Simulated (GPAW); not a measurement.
The system is HfB.

```xyz
2
Lattice="0.0000 2.3100 2.3100 2.3100 0.0000 2.3100 2.3100 2.3100 0.0000" Properties=species:S:1:pos:R:3 pbc="T T T"
Hf    2.3100    2.3100    2.3100
B     0.0000    0.0000    0.0000
```

| Quantity | Value |
| --- | --- |
| Program | GPAW 26.7.0 |
| Task | relaxation of cell and atoms |
| Functional | PBEsol |
| Potentials or basis | PAW data sets generated in the run's folder for this functional |
| Cutoff | 800 eV |
| Basis | pw |
| k mesh | 10 × 10 × 10 |
| Occupations | fermi-dirac, width 0.05 eV |
| Spin | no spin polarisation |

At the start: pressure 25.6 GPa; volume 12.33 Å³/atom.

Q: Where does the relaxation end?

A: Over 4 steps the energy falls by 108.2 meV/atom and the volume is 13.80 Å³/atom (+12.0 %); space group Fm-3m (No. 225, to 0.05 Å).

The path:
```
step  energy change (eV)  largest force (eV/Å)  pressure (GPa)  volume (Å³)
   1              0.0000                0.0000           25.59        24.65
   2             -0.1328                0.0000           14.83        25.72
   3             -0.2156                0.0000            1.29        27.43
   4             -0.2164                0.0000            0.08        27.61
```

Final structure:
```yaml
crystal:
  lattice:
    - [0.00000, 2.39889, 2.39889]
    - [2.39889, 0.00000, 2.39889]
    - [2.39889, 2.39889, 0.00000]
  atoms:
    - { symbol: Hf, position: [0.50000, 0.50000, 0.50000] }
    - { symbol: B, position: [0.00000, 0.00000, 0.00000] }
```

Caveat: the real-space grid changes only in steps as the cell moves.

Timing: the PBEsol cell relaxation behind this (2 atoms in its input) needed 78 s (wall time) on one thread of Arm Neoverse V2. The host was shared with other jobs, which can slow a run.
